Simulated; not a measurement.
**Ti3InC: energy over volume and cell shape**

How does the energy of Ti₃InC (Pm-3m, No. 221; 5 atoms in the cell) change over two coordinates at once? A grid of runs gives the map.

Method: DFT PBE, scalar-relativistic, plane waves, PAW.

15 further runs of the same task are left out: 15 set aside as unsound or not needed.

## Step 1: The structure to begin with

It takes space group Pm-3m (No. 221, cubic). Conventional cell: a = 4.246 Å, b = 4.246 Å, c = 4.246 Å, α = 90.00°, β = 90.00°, γ = 90.00°. Ti (site symmetry 4/mmm) has 2 C at 2.12 Å as nearest neighbours. Around In (site symmetry m-3m) lie 12 Ti at 3.00 Å. C (site symmetry m-3m) has 6 Ti at 2.12 Å as nearest neighbours.

As a file:

```
CELL_PARAMETERS angstrom
4.24618 0.00000 0.00000
0.00000 4.24618 0.00000
0.00000 0.00000 4.24618
ATOMIC_POSITIONS crystal
Ti 0.50000 0.50000 0.00000
Ti 0.50000 0.00000 0.50000
Ti 0.00000 0.50000 0.50000
In 0.00000 0.00000 0.00000
C 0.50000 0.50000 0.50000
```

It goes back to an entry of the Materials Project, which need not be the stable form.

This cell was relaxed beforehand with the same method: volume 15.31 Å³/atom, gap on the mesh none (metal).

## Step 2: Reference run

Contents of input.yaml:

```yaml
crystal:
  lattice:
    - [4.2461781399, 0.0, 0.0]
    - [0.0, 4.2461781399, 0.0]
    - [0.0, 0.0, 4.2461781399]
  atoms:
    - { symbol: Ti, position: [0.5, 0.5, 0.0] }
    - { symbol: Ti, position: [0.5, 0.0, 0.5] }
    - { symbol: Ti, position: [0.0, 0.5, 0.5] }
    - { symbol: In, position: [0.0, 0.0, 0.0] }
    - { symbol: C, position: [0.5, 0.5, 0.5] }
basis:
  ecutwfc: 520.0
kpoints:
  mp_grid: { grid: [10, 10, 10] }
hamiltonian:
  xc: pbe
scf:
  occupations: { method: gaussian, width: 0.15 }
output:
  forces: true
  stress: true
  eigenvalues: true
  write_density: true
  write_potential: true
  elf: true
  volumetric_format: npy
```

Started as:

```
$ dft run input.yaml --threads 2 --pin off --max-ram 4096MiB --backend cpu --events-out ev --progress --plain --runs-dir out
```

Output, shortened:

```text
Warning: RAYON_NUM_THREADS=2 ignored (pool sized by the plan → 2); use --threads N
[...]
Pseudopotentials: kind: paw
Pseudopotential: Ti, paw, valence charge 12, recommended cutoff 420 eV (normal), Ti.paw
Pseudopotential: In, paw, valence charge 13, recommended cutoff 420 eV (normal), In.paw
Pseudopotential: C, paw, valence charge 4, recommended cutoff 420 eV (normal), C.paw
Functional definition: PBE
[...]
Crystal: 5 atoms, lattice volume = 76.559 Å³
Basis set: ecut = 520 eV, 2103 PW (Γ), exchange–correlation on 64×64×64 points (8 copies of the dense FFT grid, shifted against one another)
Bands: 32, of which v1, the nominal top of the filled ones, is band 27 counted from 1 (26 counted from 0)
Symmetry: 48 space group operations
Space group: Pm-3m (ITA 221), of the structure as read, at distance tolerance 4.2e-5 Å
k-points: 56 of 1000
[...]
SCF iter   1: F=—  HF=-13350.627236 eV  |F-HF|=—  |Δ(HF+E_count)|=         —  Δρ=6.46e-3  dr2=4.26e-2  ethr=1.77e-3  ⟨swp⟩=4.7  Hψ=7033  notcnv=0
[...]
SCF iter   6: F=-13350.617220 eV  HF=-13350.617220 eV  |F-HF|=3.12e-9  |Δ(HF+E_count)|=   6.28e-8  Δρ=9.09e-6  dr2=5.38e-8  ethr=1.89e-10  ⟨swp⟩=8.3  Hψ=11728  notcnv=0
[...]
SCF converged after 6 iterations
Free energy (F): -13350.617220 eV
[...]
E sigma→0 (E₀):  -13350.597659 eV
Entropy (-TS):   -0.039122 eV (-7.824 meV/atom)
Fermi energy:    13.832353 eV
[...]
--- Forces (eV/Å), atoms counted from 1 ---
  atom   1  Ti    -0.00000000    -0.00000000     0.00000000
  atom   2  Ti    -0.00000000    -0.00000000     0.00000000
  atom   3  Ti     0.00000000    -0.00000000    -0.00000000
  atom   4  In    -0.00000000     0.00000000    -0.00000000
  atom   5  C      0.00000000     0.00000000     0.00000000
[...]
--- Stress (GPa, compression-positive) ---
        0.018762       0.000000      -0.000000
       -0.000000       0.018762       0.000000
       -0.000000       0.000000       0.018762
  P = ⅓ Tr σ = 0.0188 GPa (0.188 kbar)
--- Band table (eV; the first three rows and the last of 56) ---
[...]
```

Wall time 6.4 s (2 threads of Arm Neoverse V1, shared host); peak memory 0.47 GiB.

Density in a lattice plane of the grid's cell (edges 4.25 and 4.25 Å, at 0.500 of the third edge), which holds Ti and C.

Ten even steps from ' ' (0.13 e/Å³) to '@' (10.19 e/Å³):
```
                ..--**%%@@%%**--..              
                  ::==++**++==::                
                    ..::::::..                  
                                                
                                                
                                                
::::..                                      ..::
**++==::            ..........            ::==++
@@%%**--..        ..............        ..--**%%
@@@@##==::        ..............        ::==##@@
@@%%**--..        ..............        ..--**%%
**++==::            ..........            ::==++
::::..                                      ..::
                                                
                                                
                                                
                    ..::::::..                  
                  ::==++**++==::                
                ..--**%%@@%%**--..              
                ::==##@@@@@@##==::              
```
Columns run along the first of these edges and rows up along the second, over one cell in 24 and 20 even steps from the bottom left corner. Atoms in the plane (fractional): Ti at (0.50, 0.00), Ti at (0.00, 0.50), C at (0.50, 0.50).

ELF in the same plane.

Ten even steps from ' ' (0.00) to '@' (0.78):
```
****++==--....--**%%**--..--**%%**--....--==++**
++++++==--....::==######**######==::....--==++++
----------::....::==**********==::....::--------
....::::::::::::..::::------::::..::::::::::::..
..........::--------------------------::........
====--::..::--++##################++--::..::--==
####**==::::--**%%@@@@@@@@@@@@@@%%**--::::==**##
**##%%**==::--**@@@@@@######@@@@@@**--::==**%%##
..--**##++::--**@@@@##--..--##@@@@**--::++##**--
    ++##++----**@@%%++..  ..++%%@@**----++##++  
..--**##++::--**@@@@##--..--##@@@@**--::++##**--
**##%%**==::--**@@@@@@######@@@@@@**--::==**%%##
####**==::::--**%%@@@@@@@@@@@@@@%%**--::::==**##
====--::..::--++##################++--::..::--==
..........::--------------------------::........
....::::::::::::..::::------::::..::::::::::::..
----------::....::==**********==::....::--------
++++++==--....::==######**######==::....--==++++
****++==--....--**%%**--..--**%%**--....--==++**
******==--....--####++      ++####--....--==****
```
Columns run along the first of these edges and rows up along the second, over one cell in 24 and 20 even steps from the bottom left corner. Atoms in the plane (fractional): Ti at (0.50, 0.00), Ti at (0.00, 0.50), C at (0.50, 0.50).

Both are smooth fields of the valence electrons: close to the nuclei they are not physical.

The highest ELF values outside the cores: 0.80 in the shell around C, 0.7 Å from C; 0.54 between the atoms, 2.1 Å from Ti.

## Step 3: Plan of the scan

The energy is mapped over volume and the cell's shape.

The axes are (1) volume per atom: 7 values from 14.087 to 16.537 Å³; (2) c/a of the conventional cell: 7 values from 0.923 to 1.083.

Nothing else is relaxed (symmetry fixes all fractional coordinates). Energies count from the relaxed crystal. Points are written as (first, second).

Below, 8 of the grid's runs; all are launched alike.

## Step 4: The run at (16.537 Å³, 1.027)

Edit input.yaml of step 2 so:

```diff
@@ -2,5 +2,5 @@
   lattice:
-    - [4.2461781399, 0.0, 0.0]
-    - [0.0, 4.2461781399, 0.0]
-    - [0.0, 0.0, 4.2461781399]
+    - [4.3178876092, 0.0, 0.0]
+    - [0.0, 4.3178876092, 0.0]
+    - [0.0, 0.0, 4.4349023634]
   atoms:
@@ -23,5 +23 @@
   eigenvalues: true
-  write_density: true
-  write_potential: true
-  elf: true
-  volumetric_format: npy
```

Started as:

```
$ dft run input.yaml --threads 2 --pin off --max-ram 4096MiB --backend cpu --events-out ev --progress --plain --runs-dir out
```

Output, shortened:

```text
Warning: RAYON_NUM_THREADS=2 ignored (pool sized by the plan → 2); use --threads N
[...]
[... 5 set-up lines as earlier in the session ...]
[...]
Crystal: 5 atoms, lattice volume = 82.685 Å³
Basis set: ecut = 520 eV, 2197 PW (Γ), exchange–correlation on 72×72×72 points (8 copies of the dense FFT grid, shifted against one another)
Bands: 32, of which v1, the nominal top of the filled ones, is band 27 counted from 1 (26 counted from 0)
Symmetry: 16 space group operations
Space group: P4/mmm (ITA 123), of the structure as read, at distance tolerance 4.4e-5 Å
k-points: 126 of 1000
[...]
SCF iter   1: F=—  HF=-13350.409723 eV  |F-HF|=—  |Δ(HF+E_count)|=         —  Δρ=6.28e-3  dr2=3.64e-2  ethr=1.77e-3  ⟨swp⟩=4.6  Hψ=15853  notcnv=0
[...]
SCF iter   7: F=-13350.401856 eV  HF=-13350.401856 eV  |F-HF|=2.39e-9  |Δ(HF+E_count)|=   2.14e-9  Δρ=3.63e-6  dr2=1.05e-8  ethr=1.89e-10  ⟨swp⟩=6.0  Hψ=15111  notcnv=0
[...]
SCF converged after 7 iterations
Free energy (F): -13350.401856 eV
[...]
E sigma→0 (E₀):  -13350.379350 eV
Entropy (-TS):   -0.045012 eV (-9.002 meV/atom)
Fermi energy:    12.626502 eV
[...]
--- Forces (eV/Å), atoms counted from 1 ---
  atom   1  Ti     0.00000000     0.00000000     0.00000000
  atom   2  Ti    -0.00000000     0.00000000     0.00000000
  atom   3  Ti     0.00000000    -0.00000000     0.00000000
  atom   4  In    -0.00000000     0.00000000     0.00000000
  atom   5  C      0.00000000    -0.00000000     0.00000000
[...]
--- Stress (GPa, compression-positive) ---
       -8.134215       0.000000       0.000000
        0.000000      -8.134215       0.000000
        0.000000       0.000000     -12.237011
  P = ⅓ Tr σ = -9.5018 GPa (-95.018 kbar)
--- Band table (eV; the first three rows and the last of 126) ---
[...]
```

Wall time 13 s (2 threads of Arm Neoverse V1, shared host); peak memory 0.62 GiB.

On the map this point reads 43 meV/atom.

## Step 5: Point (15.720 Å³, 0.974)

Edit input.yaml of step 4 so:

```diff
@@ -2,5 +2,5 @@
   lattice:
-    - [4.3178876092, 0.0, 0.0]
-    - [0.0, 4.3178876092, 0.0]
-    - [0.0, 0.0, 4.4349023634]
+    - [4.3219591753, 0.0, 0.0]
+    - [0.0, 4.3219591753, 0.0]
+    - [0.0, 0.0, 4.2078594531]
   atoms:
```

Started as:

```
$ dft run input.yaml --threads 2 --pin off --max-ram 4096MiB --backend cpu --events-out ev --progress --plain --runs-dir out
```

Output, shortened:

```text
Warning: RAYON_NUM_THREADS=2 ignored (pool sized by the plan → 2); use --threads N
[...]
[... 5 set-up lines as earlier in the session ...]
[...]
Crystal: 5 atoms, lattice volume = 78.600 Å³
Basis set: ecut = 520 eV, 2091 PW (Γ), exchange–correlation on 72×72×64 points (8 copies of the dense FFT grid, shifted against one another)
Bands: 32, of which v1, the nominal top of the filled ones, is band 27 counted from 1 (26 counted from 0)
[... 1 set-up line as earlier in the session ...]
Space group: P4/mmm (ITA 123), of the structure as read, at distance tolerance 4.3e-5 Å
k-points: 126 of 1000
[...]
SCF iter   1: F=—  HF=-13350.579631 eV  |F-HF|=—  |Δ(HF+E_count)|=         —  Δρ=6.37e-3  dr2=3.96e-2  ethr=1.77e-3  ⟨swp⟩=4.7  Hψ=15881  notcnv=0
[...]
SCF iter   7: F=-13350.570372 eV  HF=-13350.570372 eV  |F-HF|=3.88e-9  |Δ(HF+E_count)|=   6.44e-9  Δρ=3.70e-6  dr2=1.08e-8  ethr=1.89e-10  ⟨swp⟩=6.1  Hψ=14951  notcnv=0
[...]
SCF converged after 7 iterations
Free energy (F): -13350.570372 eV
[...]
E sigma→0 (E₀):  -13350.549513 eV
Entropy (-TS):   -0.041717 eV (-8.343 meV/atom)
Fermi energy:    13.407677 eV
[...]
--- Forces (eV/Å), atoms counted from 1 ---
  atom   1  Ti     0.00000000     0.00000000     0.00000000
  atom   2  Ti     0.00000000     0.00000000     0.00000000
  atom   3  Ti    -0.00000000     0.00000000     0.00000000
  atom   4  In     0.00000000     0.00000000     0.00000000
  atom   5  C     -0.00000000    -0.00000000     0.00000000
[...]
--- Stress (GPa, compression-positive) ---
       -5.306123       0.000000       0.000000
        0.000000      -5.306123       0.000000
        0.000000       0.000000       0.048714
  P = ⅓ Tr σ = -3.5212 GPa (-35.212 kbar)
--- Band table (eV; the first three rows and the last of 126) ---
[...]
```

It took 12 s on 2 threads of Arm Neoverse V1, shared host; peak memory 0.6 GiB.

That is 9 meV/atom from the zero.

## Step 6: Point (15.720 Å³, 1.000)

Edit input.yaml of step 5 so:

```diff
@@ -2,5 +2,5 @@
   lattice:
-    - [4.3219591753, 0.0, 0.0]
-    - [0.0, 4.3219591753, 0.0]
-    - [0.0, 0.0, 4.2078594531]
+    - [4.2835862451, 0.0, 0.0]
+    - [0.0, 4.2835862451, 0.0]
+    - [0.0, 0.0, 4.2835862451]
   atoms:
```

Started as:

```
$ dft run input.yaml --threads 2 --pin off --max-ram 4096MiB --backend cpu --events-out ev --progress --plain --runs-dir out
```

Output, shortened:

```text
Warning: RAYON_NUM_THREADS=2 ignored (pool sized by the plan → 2); use --threads N
[...]
[... 5 set-up lines as earlier in the session ...]
[...]
Crystal: 5 atoms, lattice volume = 78.600 Å³
Basis set: ecut = 520 eV, 2103 PW (Γ), exchange–correlation on 64×64×64 points (8 copies of the dense FFT grid, shifted against one another)
Bands: 32, of which v1, the nominal top of the filled ones, is band 27 counted from 1 (26 counted from 0)
[... 1 set-up line as earlier in the session ...]
Space group: Pm-3m (ITA 221), of the structure as read, at distance tolerance 4.3e-5 Å
k-points: 56 of 1000
[...]
SCF iter   1: F=—  HF=-13350.602702 eV  |F-HF|=—  |Δ(HF+E_count)|=         —  Δρ=6.27e-3  dr2=3.88e-2  ethr=1.77e-3  ⟨swp⟩=4.7  Hψ=7004  notcnv=0
[...]
SCF iter   6: F=-13350.593572 eV  HF=-13350.593572 eV  |F-HF|=1.64e-10  |Δ(HF+E_count)|=   7.86e-8  Δρ=9.21e-6  dr2=5.32e-8  ethr=1.89e-10  ⟨swp⟩=5.1  Hψ=8373  notcnv=0
[...]
SCF converged after 6 iterations
Free energy (F): -13350.593572 eV
[...]
E sigma→0 (E₀):  -13350.573346 eV
Entropy (-TS):   -0.040452 eV (-8.090 meV/atom)
Fermi energy:    13.413962 eV
[...]
--- Forces (eV/Å), atoms counted from 1 ---
  atom   1  Ti     0.00000000     0.00000000     0.00000000
  atom   2  Ti     0.00000000    -0.00000000    -0.00000000
  atom   3  Ti     0.00000000     0.00000000     0.00000000
  atom   4  In    -0.00000000     0.00000000    -0.00000000
  atom   5  C      0.00000000    -0.00000000     0.00000000
[...]
--- Stress (GPa, compression-positive) ---
       -3.645252      -0.000000       0.000000
        0.000000      -3.645252      -0.000000
        0.000000       0.000000      -3.645252
  P = ⅓ Tr σ = -3.6453 GPa (-36.453 kbar)
--- Band table (eV; the first three rows and the last of 56) ---
[...]
```

Run time: 4.8 s. Hardware: 2 threads of Arm Neoverse V1, shared host; peak memory 0.46 GiB.

That is 4.7 meV/atom from the zero.

(Part 1 of 2 ends here.)
